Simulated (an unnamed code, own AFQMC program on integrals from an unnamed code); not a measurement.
# AlGeH2 (doublet): AFQMC on the coupled-cluster ladder at distance Ge1–Al2 = 5.609 Å, cc-pVDZ, part 2 of 3

unnamed code, Gaussian basis, and an in-house AFQMC program on its integrals; all values are calculated; cc-pVDZ, frozen cores. Earlier steps stand in the parts before.

## (9) CCSDT(Q) on UHF

File in.yaml:

```yaml
crystal:
  periodic: [false, false, false]
  atoms:
    - {symbol: Ge, position_ang: [0.000000, 0.000000, 4.613289]}
    - {symbol: Al, position_ang: [0.000000, 0.000000, -0.995711]}
    - {symbol: H, position_ang: [0.000000, -1.374627, -1.808789]}
    - {symbol: H, position_ang: [0.000000, 1.374627, -1.808789]}
basis:
  gaussian: {orbitals: cc-pVDZ}
magnetization: {spin_polarized: true, initial_magnetization: 1}
correlation: {method: ccsdt_q, electrons: outside_noble_gas}
```

Started as:

```sh
$ dft run in.yaml --threads 1 --pin off --events-out ev --progress --plain --max-ram 1382MiB
```

Output:

```text
Functional definition: HF
  name "HF"
  cite "Fock, Z. Phys. 61, 126 (1930) doi:10.1007/BF01340294"
  parent pbe
  exchange = exact_x
  correlation = 0
1008 factors; integrals over basis functions are off by at most 1.7e-7 eV
mean field evaluation 1: about -63079.1268 eV, gradient 9.4e0 eV
mean field evaluation 2: about -63079.1286 eV, gradient 9.4e0 eV
mean field evaluation 4: about -63081.8709 eV, gradient 2.7e0 eV
mean field evaluation 8: about -63081.8867 eV, gradient 1.5e-1 eV
mean field evaluation 16: about -63084.6360 eV, gradient 1.1e-4 eV
mean field evaluation 32: about -63084.6386 eV, gradient 2.8e-2 eV
mean field evaluation 64: about -63081.8854 eV, gradient 1.5e-1 eV
mean field evaluation 96: about -63084.6336 eV, gradient 7.9e-1 eV
mean field evaluation 128: about -63084.6327 eV, gradient 7.3e-2 eV
mean field evaluation 160: about -63084.6360 eV, gradient 2.1e-6 eV
mean field evaluation 192: about -63084.6407 eV, gradient 3.4e-2 eV
mean field evaluation 224: about -63084.6360 eV, gradient 1.8e-6 eV
mean field evaluation 256: about -63084.6367 eV, gradient 9.7e-2 eV
mean field evaluation 288: about -63084.6263 eV, gradient 7.2e-1 eV
mean field evaluation 320: about -63084.2555 eV, gradient 7.8e-2 eV
mean field evaluation 352: about -63084.2523 eV, gradient 8.3e-2 eV
mean field evaluation 384: about -63084.2556 eV, gradient 8.7e-2 eV
mean field evaluation 416: about -63082.9538 eV, gradient 1.8e-1 eV
mean field evaluation 448: about -63082.9581 eV, gradient 2.1e-2 eV
mean field evaluation 480: about -63082.9378 eV, gradient 2.5e-4 eV
mean field evaluation 512: about -63082.6317 eV, gradient 3.9e-3 eV
mean field evaluation 544: about -63082.3201 eV, gradient 2.6e-2 eV
mean field evaluation 576: about -63082.3213 eV, gradient 1.5e-1 eV
mean field evaluation 608: about -63084.6413 eV, gradient 8.5e-2 eV
mean field evaluation 640: about -63084.2577 eV, gradient 3.5e-2 eV
mean field evaluation 672: about -63084.6364 eV, gradient 1.0e-1 eV
mean field evaluation 704: about -63082.9545 eV, gradient 2.4e-1 eV
mean field evaluation 736: about -63082.7360 eV, gradient 2.7e0 eV
mean field evaluation 768: about -63082.6982 eV, gradient 5.3e-4 eV
mean field evaluation 800: about -63082.0622 eV, gradient 3.1e0 eV
mean field evaluation 832: about -63082.3188 eV, gradient 4.6e-4 eV
mean field evaluation 864: about -63081.1096 eV, gradient 1.4e-3 eV
mean field evaluation 896: about -63084.2531 eV, gradient 2.7e-4 eV
mean field evaluation 928: about -63083.8745 eV, gradient 4.5e0 eV
mean field evaluation 960: about -63084.2358 eV, gradient 8.6e-2 eV
mean field evaluation 992: about -63082.9557 eV, gradient 2.3e-2 eV
mean field evaluation 1024: about -63082.6982 eV, gradient 1.9e-2 eV
mean field evaluation 1056: about -63082.3206 eV, gradient 3.4e-2 eV
mean field evaluation 1088: about -63082.2449 eV, gradient 1.5e-1 eV
mean field evaluation 1120: about -63084.4790 eV, gradient 2.5e0 eV
mean field evaluation 1152: about -63084.6412 eV, gradient 2.9e-3 eV
mean field evaluation 1184: about -63082.2438 eV, gradient 1.5e-3 eV
mean field evaluation 1216: about -63081.3250 eV, gradient 7.8e-2 eV
mean field evaluation 1248: about -63084.2569 eV, gradient 6.7e-4 eV
mean field evaluation 1280: about -63082.9575 eV, gradient 1.4e-1 eV
mean field evaluation 1312: about -63082.9391 eV, gradient 2.2e-1 eV
mean field evaluation 1344: about -63081.9766 eV, gradient 2.6e0 eV
mean field evaluation 1376: about -63080.9486 eV, gradient 2.8e-2 eV
mean field evaluation 1408: about -63084.6338 eV, gradient 4.4e-1 eV
mean field evaluation 1440: about -63084.2360 eV, gradient 3.8e-2 eV
mean field evaluation 1472: about -63084.2569 eV, gradient 2.2e-2 eV
mean field evaluation 1504: about -63082.9623 eV, gradient 3.8e-3 eV
mean field evaluation 1536: about -63082.9557 eV, gradient 7.4e-4 eV
mean field evaluation 1568: about -63082.3188 eV, gradient 6.5e-4 eV
mean field evaluation 1600: about -63082.6317 eV, gradient 4.2e-3 eV
mean field evaluation 1632: about -63084.2353 eV, gradient 1.5e-2 eV
mean field evaluation 1664: about -63081.3229 eV, gradient 1.5e-2 eV
mean field -63084.64119218 eV, -2318.3178035069 hartree, gradient 2.0e-10 eV, S^2 1.762357; 39 other end points of the search recorded, 0 dependent functions left out
determinant -63084.64119218 eV, -2318.3178035069 hartree, with singles and doubles -63088.22063635 eV, -2318.4493456539 hartree
determinant -63084.63604543 eV, -2318.3176143676 hartree, with singles and doubles -63088.21724148 eV, -2318.4492208949 hartree
determinant -63084.63268533 eV, -2318.3174908862 hartree, with singles and doubles -63088.21428644 eV, -2318.4491122992 hartree
determinant -63084.25692296 eV, -2318.3036818735 hartree, with singles and doubles -63087.85927279 eV, -2318.4360657882 hartree
determinant -63084.25310297 eV, -2318.3035414917 hartree, with singles and doubles -63087.85540781 eV, -2318.4359237528 hartree
determinant -63084.24961886 eV, -2318.3034134529 hartree, with singles and doubles -63087.85256032 eV, -2318.4358191094 hartree
determinant -63084.23712306 eV, -2318.3029542408 hartree, with singles and doubles -63087.84091236 eV, -2318.4353910547 hartree
determinant -63084.23364203 eV, -2318.3028263152 hartree, with singles and doubles -63087.83794263 eV, -2318.4352819191 hartree
determinant -63082.96234985 eV, -2318.2561071894 hartree, with singles and doubles -63087.09810172 eV, -2318.4080932672 hartree
determinant -63082.95569469 eV, -2318.2558626168 hartree, with singles and doubles -63087.09374889 eV, -2318.4079333038 hartree
determinant -63082.93782011 eV, -2318.2552057381 hartree, with singles and doubles -63087.08376017 eV, -2318.4075662249 hartree
determinant -63082.70075982 eV, -2318.2464939332 hartree, with singles and doubles -63086.49204791 eV, -2318.3858212006 hartree
determinant -63082.69819480 eV, -2318.2463996704 hartree, with singles and doubles -63086.48925387 eV, -2318.3857185214 hartree
determinant -63082.63166351 eV, -2318.2439546906 hartree, with singles and doubles -63086.42969409 eV, -2318.3835297401 hartree
determinant -63082.32146767 eV, -2318.2325552038 hartree, with singles and doubles -63086.11272133 eV, -2318.3718812057 hartree
determinant -63082.31881287 eV, -2318.2324576416 hartree, with singles and doubles -63086.10960624 eV, -2318.3717667285 hartree
determinant -63082.31877048 eV, -2318.2324560836 hartree, with singles and doubles -63086.10995986 eV, -2318.3717797236 hartree
determinant -63082.31547837 eV, -2318.2323351008 hartree, with singles and doubles -63086.10643231 eV, -2318.3716500888 hartree
determinant -63082.24459619 eV, -2318.2297302289 hartree, with singles and doubles -63086.04425280 eV, -2318.3693650339 hartree
determinant -63082.24378697 eV, -2318.2297004907 hartree, with singles and doubles -63086.04338535 eV, -2318.3693331557 hartree
determinant -63081.34831813 eV, -2318.1967926175 hartree, with singles and doubles -63086.87602889 eV, -2318.3999322413 hartree
determinant -63081.34516271 eV, -2318.1966766580 hartree, with singles and doubles -63086.87300209 eV, -2318.3998210086 hartree
determinant -63081.32490706 eV, -2318.1959322769 hartree, with singles and doubles -63086.86678856 eV, -2318.3995926656 hartree
determinant -63081.32175593 eV, -2318.1958164748 hartree, with singles and doubles -63086.86376580 eV, -2318.3994815810 hartree
determinant -63084.64119218 eV, -2318.3178035069 hartree, with singles and doubles -63088.22081081 eV, -2318.4493520654 hartree
determinant -63084.63604543 eV, -2318.3176143676 hartree, with singles and doubles -63088.21741126 eV, -2318.4492271340 hartree
determinant -63084.63268533 eV, -2318.3174908862 hartree, with singles and doubles -63088.21446980 eV, -2318.4491190376 hartree
determinant -63084.25692296 eV, -2318.3036818735 hartree, with singles and doubles -63087.88239598 eV, -2318.4369155496 hartree
determinant -63084.25310297 eV, -2318.3035414917 hartree, with singles and doubles -63087.87799595 eV, -2318.4367538517 hartree
determinant -63084.24961886 eV, -2318.3034134529 hartree, with singles and doubles -63087.87501516 eV, -2318.4366443094 hartree
determinant -63084.23712306 eV, -2318.3029542408 hartree, with singles and doubles -63087.86424057 eV, -2318.4362483508 hartree
determinant -63084.23364203 eV, -2318.3028263152 hartree, with singles and doubles -63087.86126822 eV, -2318.4361391189 hartree
determinant -63081.88486557 eV, -2318.2165103724 hartree, with singles and doubles -63087.24824555 eV, -2318.4136109511 hartree
determinant -63081.88172036 eV, -2318.2163947881 hartree, with singles and doubles -63087.24530206 eV, -2318.4135027801 hartree
19 core orbitals not correlated: weight in the atoms' cores, before any rotation towards them, 1.000 or more for the frozen orbitals, at most 0.000 for the correlated occupied ones
reference -63084.64119218 eV, -2318.3178035069 hartree; 5, 4 occupied and 31, 32 virtual orbitals, 1008 factors
second order -2.61416811 eV of doubles, -0.00000000 eV of singles
cycle   1  -3.28112220 eV  change   -6.7e-1 eV  update   7.2e-2
cycle   2  -3.61820510 eV  change   -3.4e-1 eV  update   3.1e-2
cycle   3  -3.64575511 eV  change   -2.8e-2 eV  update   9.1e-3
cycle   4  -3.64965771 eV  change   -3.9e-3 eV  update   3.0e-3
cycle   5  -3.64796055 eV  change    1.7e-3 eV  update   1.4e-3
cycle   6  -3.64809082 eV  change   -1.3e-4 eV  update   6.1e-4
cycle   7  -3.64858397 eV  change   -4.9e-4 eV  update   3.4e-4
cycle   8  -3.64868089 eV  change   -9.7e-5 eV  update   2.6e-4
cycle   9  -3.64850837 eV  change    1.7e-4 eV  update   2.2e-4
cycle  10  -3.64847000 eV  change    3.8e-5 eV  update   1.6e-4
cycle  11  -3.64849827 eV  change   -2.8e-5 eV  update   1.2e-4
cycle  12  -3.64854633 eV  change   -4.8e-5 eV  update   9.4e-5
cycle  13  -3.64857246 eV  change   -2.6e-5 eV  update   8.9e-5
cycle  14  -3.64854747 eV  change    2.5e-5 eV  update   8.6e-5
cycle  15  -3.64852849 eV  change    1.9e-5 eV  update   8.5e-5
cycle  16  -3.64850563 eV  change    2.3e-5 eV  update   8.5e-5
cycle  17  -3.64852518 eV  change   -2.0e-5 eV  update   8.9e-5
cycle  18  -3.64856663 eV  change   -4.1e-5 eV  update   1.4e-4
cycle  19  -3.64859562 eV  change   -2.9e-5 eV  update   2.4e-4
cycle  20  -3.64858744 eV  change    8.2e-6 eV  update   1.5e-4
cycle  21  -3.64857280 eV  change    1.5e-5 eV  update   3.4e-5
cycle  22  -3.64857229 eV  change    5.1e-7 eV  update   4.4e-5
cycle  23  -3.64857622 eV  change   -3.9e-6 eV  update   4.4e-5
cycle  24  -3.64858242 eV  change   -6.2e-6 eV  update   4.0e-5
cycle  25  -3.64858440 eV  change   -2.0e-6 eV  update   5.9e-5
cycle  26  -3.64858257 eV  change    1.8e-6 eV  update   2.7e-5
cycle  27  -3.64858077 eV  change    1.8e-6 eV  update   9.3e-6
cycle  28  -3.64857992 eV  change    8.6e-7 eV  update   3.5e-6
cycle  29  -3.64858009 eV  change   -1.7e-7 eV  update   2.8e-6
cycle  30  -3.64858039 eV  change   -3.0e-7 eV  update   2.6e-6
cycle  31  -3.64858059 eV  change   -2.0e-7 eV  update   1.8e-6
cycle  32  -3.64858068 eV  change   -9.4e-8 eV  update   1.8e-6
cycle  33  -3.64858060 eV  change    8.3e-8 eV  update   1.6e-6
cycle  34  -3.64858046 eV  change    1.5e-7 eV  update   2.1e-6
cycle  35  -3.64858043 eV  change    2.4e-8 eV  update   2.0e-6
cycle  36  -3.64858053 eV  change   -1.0e-7 eV  update   1.9e-6
cycle  37  -3.64858060 eV  change   -7.1e-8 eV  update   1.5e-6
cycle  38  -3.64858075 eV  change   -1.5e-7 eV  update   1.3e-6
cycle  39  -3.64858075 eV  change  -5.5e-10 eV  update   1.3e-6
cycle  40  -3.64858064 eV  change    1.1e-7 eV  update   1.8e-6
cycle  41  -3.64858062 eV  change    2.4e-8 eV  update   2.4e-6
cycle  42  -3.64858077 eV  change   -1.6e-7 eV  update   2.5e-6
cycle  43  -3.64858094 eV  change   -1.7e-7 eV  update   1.8e-6
cycle  44  -3.64858108 eV  change   -1.4e-7 eV  update   1.3e-6
cycle  45  -3.64858117 eV  change   -8.5e-8 eV  update   1.1e-6
perturbative correction -0.00113407 eV, -0.0000416765 hartree
Total energy: -63088.29090742 eV, -2318.4519280682 hartree
```

Wall time 58 s (1 thread of Arm Neoverse V2, shared host).

From the report: ⟨S²⟩ of the determinant 1.762 (pure doublet: 0.75); correlation -3.6497 eV; T1 0.012; largest double amplitude 0.10. The determinant is far from a pure spin state, so its energy mixes those of several spin states (harmless only where they are near-degenerate, as at dissociation).

(Part 2 of 3 ends here.)
